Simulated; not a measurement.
**WB+ (triplet): PBE, BLYP, r2SCAN, B97M-V, PBE0, B3LYP, wB97M-V over vertical gaps between states, def2-QZVPP**

How well do these functionals follow the top wave-function level for WB+ (triplet) over vertical gaps between states?

Method: def2-QZVPP, all electrons in the functionals; program: unnamed code, Gaussian basis.

To be run: PBE, BLYP, r2SCAN, B97M-V, PBE0, B3LYP, wB97M-V, at charge 1, triplet; charge 1, singlet; charge 1, quintet.

2 further runs of the same task are left out: 2 set aside as unsound or not needed.

## Step 1: The geometry

The geometry is a PBE0/def2-TZVP stationary point (not a proven minimum). No spin-orbit coupling is included. Elements past krypton take def2 core potentials.

2 atoms, charge 1, spin multiplicity 3.

Atoms are counted from 1 here; the program's logs count them from 0.

Bond lengths: W1–B2 1.969 Å.

As a file:

```csv
atom,x (Å),y (Å),z (Å)
W1,0.0000,0.0000,0.0000
B2,0.0000,0.0000,1.9690
```

No dispersion term is added; B97M-V, wB97M-V hold VV10 nonlocal correlation. B3LYP takes the VWN-RPA correlation.

The geometry shown and the zero of energy belong to the point charge 1, triplet. The yardstick, UCCSD(T), and other wave-function levels (R restricted, U unrestricted, valence and pair active spaces) come from earlier runs.

## Step 2: PBE, charge 1, triplet

in.yaml

```yaml
crystal:
  periodic: [false, false, false]
  atoms:
    - {symbol: W, position_ang: [0.000000, 0.000000, 0.000000]}
    - {symbol: B, position_ang: [0.000000, 0.000000, 1.969000]}
basis:
  gaussian: {orbitals: "def2-QZVPP.json"}
total_charge: 1
magnetization: {spin_polarized: true, initial_magnetization: 2}
hamiltonian: {xc: {name: PBE}}
output: {orbitals: {seedname: orbitals}}
```

On the command line:

```console
> dft run in.yaml --threads 2 --pin off --events-out ev --progress --plain --max-ram 24576MiB --backend cuda --devices 0, --max-vram 18GiB
```

What it wrote, cut to the lines that bear on the results:

```text
Functional definition: PBE
  name "PBE"
  cite "Perdew, Burke & Ernzerhof, Phys. Rev. Lett. 77, 3865 (1996) doi:10.1103/PhysRevLett.77.3865"
  parent pbe
[...]
612 factors; their error is unknown
[...]
mean field -2487.13437309 eV, -91.4005023708 hartree, gradient 2.1e-6 eV, S^2 3.312422; 36 other end points of the search recorded, 0 dependent functions left out
reference -2487.13441037 eV, -91.4005037410 hartree; 10, 8 occupied and 128, 130 virtual orbitals, 612 factors
Total energy: -2487.13441037 eV, -91.4005037410 hartree
```

Run time: 22 s. Hardware: 1 × H100 (card shared with other runs) with 2 threads of AMD EPYC 7R13, shared host; peak host memory 0.83 GiB.

From the report: ⟨S²⟩ of the determinant 3.312 (pure triplet: 2.00). The determinant is far from a pure spin state, so its energy mixes those of several spin states (harmless only where they are near-degenerate, as at dissociation).

## Step 3: PBE, charge 1, singlet

Changes to in.yaml since step 2:

```diff
@@ -8,3 +8,3 @@
 total_charge: 1
-magnetization: {spin_polarized: true, initial_magnetization: 2}
+magnetization: {spin_polarized: true, initial_magnetization: 0}
 hamiltonian: {xc: {name: PBE}}
```

Launched as before.

What it wrote, cut to the lines that bear on the results:

```text
Functional definition: PBE
  name "PBE"
  cite "Perdew, Burke & Ernzerhof, Phys. Rev. Lett. 77, 3865 (1996) doi:10.1103/PhysRevLett.77.3865"
  parent pbe
[...]
612 factors; their error is unknown
[...]
mean field -2486.91005510 eV, -91.3922588368 hartree, gradient 4.2e-6 eV, S^2 2.329290; 37 other end points of the search recorded, 0 dependent functions left out
reference -2486.91009141 eV, -91.3922601712 hartree; 9, 9 occupied and 129, 129 virtual orbitals, 612 factors
Total energy: -2486.91009141 eV, -91.3922601712 hartree
```

It took 19 s on 1 × H100 (card shared with other runs) with 2 threads of AMD EPYC 7R13, shared host; peak host memory 0.82 GiB.

From the report: ⟨S²⟩ of the determinant 2.329 (pure singlet: 0.00). The determinant is far from a pure spin state, so its energy mixes those of several spin states (harmless only where they are near-degenerate, as at dissociation).

From charge 1, triplet: +21.6 kJ/mol.

## Step 4: PBE, charge 1, quintet

Changes to in.yaml since step 3:

```diff
@@ -8,3 +8,3 @@
 total_charge: 1
-magnetization: {spin_polarized: true, initial_magnetization: 0}
+magnetization: {spin_polarized: true, initial_magnetization: 4}
 hamiltonian: {xc: {name: PBE}}
```

Same command.

What it wrote, cut to the lines that bear on the results:

```text
Functional definition: PBE
  name "PBE"
  cite "Perdew, Burke & Ernzerhof, Phys. Rev. Lett. 77, 3865 (1996) doi:10.1103/PhysRevLett.77.3865"
  parent pbe
[...]
612 factors; their error is unknown
[...]
mean field -2487.41163355 eV, -91.4106915049 hartree, gradient 3.7e-6 eV, S^2 6.911452; 20 other end points of the search recorded, 0 dependent functions left out
reference -2487.41167166 eV, -91.4106929055 hartree; 11, 7 occupied and 127, 131 virtual orbitals, 612 factors
Total energy: -2487.41167166 eV, -91.4106929055 hartree
```

Wall time 13 s (1 × H100 (card shared with other runs) with 2 threads of AMD EPYC 7R13, shared host); peak host memory 0.8 GiB.

From the report: ⟨S²⟩ of the determinant 6.911 (pure quintet: 6.00). The determinant is far from a pure spin state, so its energy mixes those of several spin states (harmless only where they are near-degenerate, as at dissociation).

From charge 1, triplet: -26.8 kJ/mol.

## Step 5: BLYP, charge 1, triplet

Changes to in.yaml since step 4:

```diff
@@ -8,4 +8,3 @@
 total_charge: 1
-magnetization: {spin_polarized: true, initial_magnetization: 4}
-hamiltonian: {xc: {name: PBE}}
-output: {orbitals: {seedname: orbitals}}
+magnetization: {spin_polarized: true, initial_magnetization: 2}
+hamiltonian: {xc: {name: BLYP}}
```

The command is unchanged.

What it wrote, cut to the lines that bear on the results:

```text
Functional definition: BLYP
  name "BLYP"
  cite "Becke, Phys. Rev. A 38, 3098 (1988) doi:10.1103/PhysRevA.38.3098"
  cite "Lee, Yang & Parr, Phys. Rev. B 37, 785 (1988) doi:10.1103/PhysRevB.37.785"
[...]
612 factors; their error is unknown
[...]
mean field -2486.79377202 eV, -91.3879855126 hartree, gradient 1.9e-6 eV, S^2 3.254801; 32 other end points of the search recorded, 0 dependent functions left out
reference -2486.79402361 eV, -91.3879947583 hartree; 10, 8 occupied and 128, 130 virtual orbitals, 612 factors
Total energy: -2486.79402361 eV, -91.3879947583 hartree
```

Wall time 25 s (1 × H100 (card shared with other runs) with 2 threads of AMD EPYC 7R13, shared host); peak host memory 0.81 GiB.

From the report: ⟨S²⟩ of the determinant 3.255 (pure triplet: 2.00). The determinant is far from a pure spin state, so its energy mixes those of several spin states (harmless only where they are near-degenerate, as at dissociation).

## Step 6: BLYP, charge 1, singlet

Changes to in.yaml since step 5:

```diff
@@ -8,3 +8,3 @@
 total_charge: 1
-magnetization: {spin_polarized: true, initial_magnetization: 2}
+magnetization: {spin_polarized: true, initial_magnetization: 0}
 hamiltonian: {xc: {name: BLYP}}
```

The command is unchanged.

What it wrote, cut to the lines that bear on the results:

```text
Functional definition: BLYP
  name "BLYP"
  cite "Becke, Phys. Rev. A 38, 3098 (1988) doi:10.1103/PhysRevA.38.3098"
  cite "Lee, Yang & Parr, Phys. Rev. B 37, 785 (1988) doi:10.1103/PhysRevB.37.785"
[...]
612 factors; their error is unknown
[...]
mean field -2486.63546758 eV, -91.3821679314 hartree, gradient 1.7e-6 eV, S^2 2.286197; 40 other end points of the search recorded, 0 dependent functions left out
reference -2486.63571816 eV, -91.3821771402 hartree; 9, 9 occupied and 129, 129 virtual orbitals, 612 factors
Total energy: -2486.63571816 eV, -91.3821771402 hartree
```

It took 24 s on 1 × H100 (card shared with other runs) with 2 threads of AMD EPYC 7R13, shared host; peak host memory 0.85 GiB.

From the report: ⟨S²⟩ of the determinant 2.286 (pure singlet: 0.00). The determinant is far from a pure spin state, so its energy mixes those of several spin states (harmless only where they are near-degenerate, as at dissociation).

From charge 1, triplet: +15.3 kJ/mol.

## Step 7: BLYP, charge 1, quintet

Changes to in.yaml since step 6:

```diff
@@ -8,3 +8,3 @@
 total_charge: 1
-magnetization: {spin_polarized: true, initial_magnetization: 0}
+magnetization: {spin_polarized: true, initial_magnetization: 4}
 hamiltonian: {xc: {name: BLYP}}
```

The command is unchanged.

What it wrote, cut to the lines that bear on the results:

```text
Functional definition: BLYP
  name "BLYP"
  cite "Becke, Phys. Rev. A 38, 3098 (1988) doi:10.1103/PhysRevA.38.3098"
  cite "Lee, Yang & Parr, Phys. Rev. B 37, 785 (1988) doi:10.1103/PhysRevB.37.785"
[...]
612 factors; their error is unknown
[...]
mean field -2487.01148715 eV, -91.3959863959 hartree, gradient 1.1e-5 eV, S^2 6.222245; 15 other end points of the search recorded, 0 dependent functions left out
reference -2487.01173930 eV, -91.3959956622 hartree; 11, 7 occupied and 127, 131 virtual orbitals, 612 factors
Total energy: -2487.01173930 eV, -91.3959956622 hartree
```

Wall time 12 s (1 × H100 (card shared with other runs) with 2 threads of AMD EPYC 7R13, shared host); peak host memory 0.8 GiB.

From the report: ⟨S²⟩ of the determinant 6.222 (pure quintet: 6.00).

From charge 1, triplet: -21.0 kJ/mol.

## Step 8: r2SCAN, charge 1, triplet

Changes to in.yaml since step 7:

```diff
@@ -8,3 +8,3 @@
 total_charge: 1
-magnetization: {spin_polarized: true, initial_magnetization: 4}
-hamiltonian: {xc: {name: BLYP}}
+magnetization: {spin_polarized: true, initial_magnetization: 2}
+hamiltonian: {xc: {name: r2SCAN}}
```

Launched as before.

What it wrote, cut to the lines that bear on the results:

```text
Functional definition: r2SCAN
  name "r2SCAN"
  cite "Furness, Kaplan, Ning, Perdew & Sun, J. Phys. Chem. Lett. 11, 8208 (2020) doi:10.1021/acs.jpclett.0c02405"
  cite "Furness, Kaplan, Ning, Perdew & Sun, J. Phys. Chem. Lett. 11, 9248 (2020) doi:10.1021/acs.jpclett.0c03077"
  parent r2scan
[...]
612 factors; their error is unknown
[...]
mean field -2487.94629402 eV, -91.4303399146 hartree, gradient 1.6e-5 eV, S^2 3.518562; 43 other end points of the search recorded, 0 dependent functions left out
reference -2487.94630746 eV, -91.4303404087 hartree; 10, 8 occupied and 128, 130 virtual orbitals, 612 factors
Total energy: -2487.94630746 eV, -91.4303404087 hartree
```

Wall time 28 s (1 × H100 (card shared with other runs) with 2 threads of AMD EPYC 7R13, shared host); peak host memory 0.84 GiB.

From the report: ⟨S²⟩ of the determinant 3.519 (pure triplet: 2.00). The determinant is far from a pure spin state, so its energy mixes those of several spin states (harmless only where they are near-degenerate, as at dissociation).

## Step 9: r2SCAN, charge 1, singlet

Changes to in.yaml since step 8:

```diff
@@ -8,3 +8,3 @@
 total_charge: 1
-magnetization: {spin_polarized: true, initial_magnetization: 2}
+magnetization: {spin_polarized: true, initial_magnetization: 0}
 hamiltonian: {xc: {name: r2SCAN}}
```

Same command.

What it wrote, cut to the lines that bear on the results:

```text
Functional definition: r2SCAN
  name "r2SCAN"
  cite "Furness, Kaplan, Ning, Perdew & Sun, J. Phys. Chem. Lett. 11, 8208 (2020) doi:10.1021/acs.jpclett.0c02405"
  cite "Furness, Kaplan, Ning, Perdew & Sun, J. Phys. Chem. Lett. 11, 9248 (2020) doi:10.1021/acs.jpclett.0c03077"
  parent r2scan
[...]
612 factors; their error is unknown
[...]
mean field -2487.69440948 eV, -91.4210833287 hartree, gradient 3.1e-6 eV, S^2 2.597246; 35 other end points of the search recorded, 0 dependent functions left out
reference -2487.69442294 eV, -91.4210838233 hartree; 9, 9 occupied and 129, 129 virtual orbitals, 612 factors
Total energy: -2487.69442294 eV, -91.4210838233 hartree
```

Wall time 45 s (1 × H100 (card shared with other runs) with 2 threads of AMD EPYC 7R13, shared host); peak host memory 0.83 GiB.

From the report: ⟨S²⟩ of the determinant 2.597 (pure singlet: 0.00). The determinant is far from a pure spin state, so its energy mixes those of several spin states (harmless only where they are near-degenerate, as at dissociation).

From charge 1, triplet: +24.3 kJ/mol.

## Step 10: r2SCAN, charge 1, quintet

Changes to in.yaml since step 9:

```diff
@@ -8,3 +8,3 @@
 total_charge: 1
-magnetization: {spin_polarized: true, initial_magnetization: 0}
+magnetization: {spin_polarized: true, initial_magnetization: 4}
 hamiltonian: {xc: {name: r2SCAN}}
```

The command is unchanged.

What it wrote, cut to the lines that bear on the results:

```text
Functional definition: r2SCAN
  name "r2SCAN"
  cite "Furness, Kaplan, Ning, Perdew & Sun, J. Phys. Chem. Lett. 11, 8208 (2020) doi:10.1021/acs.jpclett.0c02405"
  cite "Furness, Kaplan, Ning, Perdew & Sun, J. Phys. Chem. Lett. 11, 9248 (2020) doi:10.1021/acs.jpclett.0c03077"
  parent r2scan
[...]
612 factors; their error is unknown
[...]
mean field -2488.31253134 eV, -91.4437988878 hartree, gradient 4.6e-6 eV, S^2 6.953452; 27 other end points of the search recorded, 0 dependent functions left out
reference -2488.31254524 eV, -91.4437993989 hartree; 11, 7 occupied and 127, 131 virtual orbitals, 612 factors
Total energy: -2488.31254524 eV, -91.4437993989 hartree
```

It took 22 s on 1 × H100 (card shared with other runs) with 2 threads of AMD EPYC 7R13, shared host; peak host memory 0.84 GiB.

From the report: ⟨S²⟩ of the determinant 6.953 (pure quintet: 6.00). The determinant is far from a pure spin state, so its energy mixes those of several spin states (harmless only where they are near-degenerate, as at dissociation).

From charge 1, triplet: -35.3 kJ/mol.

## Step 11: B97M-V, charge 1, triplet

Changes to in.yaml since step 10:

```diff
@@ -8,3 +8,3 @@
 total_charge: 1
-magnetization: {spin_polarized: true, initial_magnetization: 4}
-hamiltonian: {xc: {name: r2SCAN}}
+magnetization: {spin_polarized: true, initial_magnetization: 2}
+hamiltonian: {xc: {name: B97M-V}}
```

Launched as before.

What it wrote, cut to the lines that bear on the results:

```text
Functional definition: B97M-V
  name "B97M-V"
  cite "Mardirossian & Head-Gordon, J. Chem. Phys. 142, 074111 (2015) doi:10.1063/1.4907719"
  cite "Becke, J. Chem. Phys. 107, 8554 (1997) doi:10.1063/1.475007"
  cite "Vydrov & Van Voorhis, J. Chem. Phys. 133, 244103 (2010) doi:10.1063/1.3521275"
  # Of w^i u^j: cxij and so on, Table III.
[...]
  gx(w, u) = cx00 + cx01*u + cx02*u^2 + (cx10 + cx11*u)*w
  gss(w, u) = css00 + css02*u^2 + css10*w + (css32*w^3 + css42*w^4)*u^2
  gos(w, u) = cos00 + cos01*u + cos03*u^3 + cos10*w + cos32*w^3*u^2
[...]
      + integral(e_c_pw_mod_opposite_spin*gos(b97_w_opposite, b97_u_opposite)) + vv10(b, c)
612 factors; their error is unknown
[...]
mean field -2487.33257190 eV, -91.4077860428 hartree, gradient 6.8e-6 eV, S^2 3.074819; 43 other end points of the search recorded, 0 dependent functions left out
reference -2487.33262931 eV, -91.4077881525 hartree; 10, 8 occupied and 128, 130 virtual orbitals, 612 factors
Total energy: -2487.33262931 eV, -91.4077881525 hartree
```

Wall time 38 s (1 × H100 (card shared with other runs) with 2 threads of AMD EPYC 7R13, shared host); peak host memory 0.9 GiB.

From the report: ⟨S²⟩ of the determinant 3.075 (pure triplet: 2.00). The determinant is far from a pure spin state, so its energy mixes those of several spin states (harmless only where they are near-degenerate, as at dissociation).

## Step 12: B97M-V, charge 1, singlet

Changes to in.yaml since step 11:

```diff
@@ -8,3 +8,3 @@
 total_charge: 1
-magnetization: {spin_polarized: true, initial_magnetization: 2}
+magnetization: {spin_polarized: true, initial_magnetization: 0}
 hamiltonian: {xc: {name: B97M-V}}
```

Same command.

What it wrote, cut to the lines that bear on the results:

```text
Functional definition: B97M-V
  name "B97M-V"
  cite "Mardirossian & Head-Gordon, J. Chem. Phys. 142, 074111 (2015) doi:10.1063/1.4907719"
  cite "Becke, J. Chem. Phys. 107, 8554 (1997) doi:10.1063/1.475007"
  cite "Vydrov & Van Voorhis, J. Chem. Phys. 133, 244103 (2010) doi:10.1063/1.3521275"
  # Of w^i u^j: cxij and so on, Table III.
[...]
  gx(w, u) = cx00 + cx01*u + cx02*u^2 + (cx10 + cx11*u)*w
  gss(w, u) = css00 + css02*u^2 + css10*w + (css32*w^3 + css42*w^4)*u^2
  gos(w, u) = cos00 + cos01*u + cos03*u^3 + cos10*w + cos32*w^3*u^2
[...]
      + integral(e_c_pw_mod_opposite_spin*gos(b97_w_opposite, b97_u_opposite)) + vv10(b, c)
612 factors; their error is unknown
[...]
mean field -2486.99656032 eV, -91.3954378448 hartree, gradient 6.9e-6 eV, S^2 2.253659; 34 other end points of the search recorded, 0 dependent functions left out
reference -2486.99661588 eV, -91.3954398866 hartree; 9, 9 occupied and 129, 129 virtual orbitals, 612 factors
Total energy: -2486.99661588 eV, -91.3954398866 hartree
```

Wall time 3 min (1 × H100 (card shared with other runs) with 2 threads of AMD EPYC 7R13, shared host); peak host memory 0.92 GiB.

From the report: ⟨S²⟩ of the determinant 2.254 (pure singlet: 0.00). The determinant is far from a pure spin state, so its energy mixes those of several spin states (harmless only where they are near-degenerate, as at dissociation).

From charge 1, triplet: +32.4 kJ/mol.

## Step 13: B97M-V, charge 1, quintet

Changes to in.yaml since step 12:

```diff
@@ -8,3 +8,3 @@
 total_charge: 1
-magnetization: {spin_polarized: true, initial_magnetization: 0}
+magnetization: {spin_polarized: true, initial_magnetization: 4}
 hamiltonian: {xc: {name: B97M-V}}
```

The command is unchanged.

What it wrote, cut to the lines that bear on the results:

```text
Functional definition: B97M-V
  name "B97M-V"
  cite "Mardirossian & Head-Gordon, J. Chem. Phys. 142, 074111 (2015) doi:10.1063/1.4907719"
  cite "Becke, J. Chem. Phys. 107, 8554 (1997) doi:10.1063/1.475007"
  cite "Vydrov & Van Voorhis, J. Chem. Phys. 133, 244103 (2010) doi:10.1063/1.3521275"
  # Of w^i u^j: cxij and so on, Table III.
[...]
  gx(w, u) = cx00 + cx01*u + cx02*u^2 + (cx10 + cx11*u)*w
  gss(w, u) = css00 + css02*u^2 + css10*w + (css32*w^3 + css42*w^4)*u^2
  gos(w, u) = cos00 + cos01*u + cos03*u^3 + cos10*w + cos32*w^3*u^2
[...]
      + integral(e_c_pw_mod_opposite_spin*gos(b97_w_opposite, b97_u_opposite)) + vv10(b, c)
612 factors; their error is unknown
[...]
mean field -2487.71999178 eV, -91.4220234607 hartree, gradient 1.6e-6 eV, S^2 6.840799; 19 other end points of the search recorded, 0 dependent functions left out
reference -2487.72004918 eV, -91.4220255702 hartree; 11, 7 occupied and 127, 131 virtual orbitals, 612 factors
Total energy: -2487.72004918 eV, -91.4220255702 hartree
```

Run time: 17 s. Hardware: 1 × H100 (card shared with other runs) with 2 threads of AMD EPYC 7R13, shared host; peak host memory 0.9 GiB.

From the report: ⟨S²⟩ of the determinant 6.841 (pure quintet: 6.00). The determinant is far from a pure spin state, so its energy mixes those of several spin states (harmless only where they are near-degenerate, as at dissociation).

From charge 1, triplet: -37.4 kJ/mol.

## Step 14: PBE0, charge 1, triplet

Changes to in.yaml since step 13:

```diff
@@ -8,3 +8,4 @@
 total_charge: 1
-magnetization: {spin_polarized: true, initial_magnetization: 4}
-hamiltonian: {xc: {name: B97M-V}}
+magnetization: {spin_polarized: true, initial_magnetization: 2}
+hamiltonian: {xc: {name: PBE0}}
+output: {orbitals: {seedname: orbitals}}
```

Launched as before.

What it wrote, cut to the lines that bear on the results:

```text
Functional definition: PBE0
  name "PBE0"
  cite "Adamo & Barone, J. Chem. Phys. 110, 6158 (1999) doi:10.1063/1.478522"
  cite "Perdew, Burke & Ernzerhof, Phys. Rev. Lett. 77, 3865 (1996) doi:10.1103/PhysRevLett.77.3865"
  parent pbe
[...]
667 factors; their error is unknown
[...]
mean field -2485.98243718 eV, -91.3581695068 hartree, gradient 3.8e-6 eV, S^2 3.365859; 17 other end points of the search recorded, 0 dependent functions left out
reference -2485.98246476 eV, -91.3581705205 hartree; 10, 8 occupied and 128, 130 virtual orbitals, 667 factors
Total energy: -2485.98246476 eV, -91.3581705205 hartree
```

Run time: 8 s. Hardware: 1 × H100 (card shared with other runs) with 2 threads of AMD EPYC 7R13, shared host; peak host memory 0.81 GiB.

From the report: ⟨S²⟩ of the determinant 3.366 (pure triplet: 2.00). The determinant is far from a pure spin state, so its energy mixes those of several spin states (harmless only where they are near-degenerate, as at dissociation).

## Step 15: PBE0, charge 1, singlet

Changes to in.yaml since step 14:

```diff
@@ -8,3 +8,3 @@
 total_charge: 1
-magnetization: {spin_polarized: true, initial_magnetization: 2}
+magnetization: {spin_polarized: true, initial_magnetization: 0}
 hamiltonian: {xc: {name: PBE0}}
```

Same command.

What it wrote, cut to the lines that bear on the results:

```text
Functional definition: PBE0
  name "PBE0"
  cite "Adamo & Barone, J. Chem. Phys. 110, 6158 (1999) doi:10.1063/1.478522"
  cite "Perdew, Burke & Ernzerhof, Phys. Rev. Lett. 77, 3865 (1996) doi:10.1103/PhysRevLett.77.3865"
  parent pbe
[...]
667 factors; their error is unknown
[...]
mean field -2485.66744857 eV, -91.3465938890 hartree, gradient 5.7e-6 eV, S^2 2.387945; 21 other end points of the search recorded, 0 dependent functions left out
reference -2485.66747532 eV, -91.3465948722 hartree; 9, 9 occupied and 129, 129 virtual orbitals, 667 factors
Total energy: -2485.66747532 eV, -91.3465948722 hartree
```

Wall time 37 s (1 × H100 (card shared with other runs) with 2 threads of AMD EPYC 7R13, shared host); peak host memory 0.83 GiB.

From the report: ⟨S²⟩ of the determinant 2.388 (pure singlet: 0.00). The determinant is far from a pure spin state, so its energy mixes those of several spin states (harmless only where they are near-degenerate, as at dissociation).

From charge 1, triplet: +30.4 kJ/mol.

## Step 16: PBE0, charge 1, quintet

Changes to in.yaml since step 15:

```diff
@@ -8,3 +8,3 @@
 total_charge: 1
-magnetization: {spin_polarized: true, initial_magnetization: 0}
+magnetization: {spin_polarized: true, initial_magnetization: 4}
 hamiltonian: {xc: {name: PBE0}}
```

Launched as before.

What it wrote, cut to the lines that bear on the results:

```text
Functional definition: PBE0
  name "PBE0"
  cite "Adamo & Barone, J. Chem. Phys. 110, 6158 (1999) doi:10.1063/1.478522"
  cite "Perdew, Burke & Ernzerhof, Phys. Rev. Lett. 77, 3865 (1996) doi:10.1103/PhysRevLett.77.3865"
  parent pbe
[...]
667 factors; their error is unknown
[...]
mean field -2486.40844128 eV, -91.3738248690 hartree, gradient 2.1e-6 eV, S^2 6.929385; 18 other end points of the search recorded, 0 dependent functions left out
reference -2486.40846978 eV, -91.3738259163 hartree; 11, 7 occupied and 127, 131 virtual orbitals, 667 factors
Total energy: -2486.40846978 eV, -91.3738259163 hartree
```

It took 8.5 s on 1 × H100 (card shared with other runs) with 2 threads of AMD EPYC 7R13, shared host; peak host memory 0.81 GiB.

From the report: ⟨S²⟩ of the determinant 6.929 (pure quintet: 6.00). The determinant is far from a pure spin state, so its energy mixes those of several spin states (harmless only where they are near-degenerate, as at dissociation).

From charge 1, triplet: -41.1 kJ/mol.

[end of part 1 of 2]
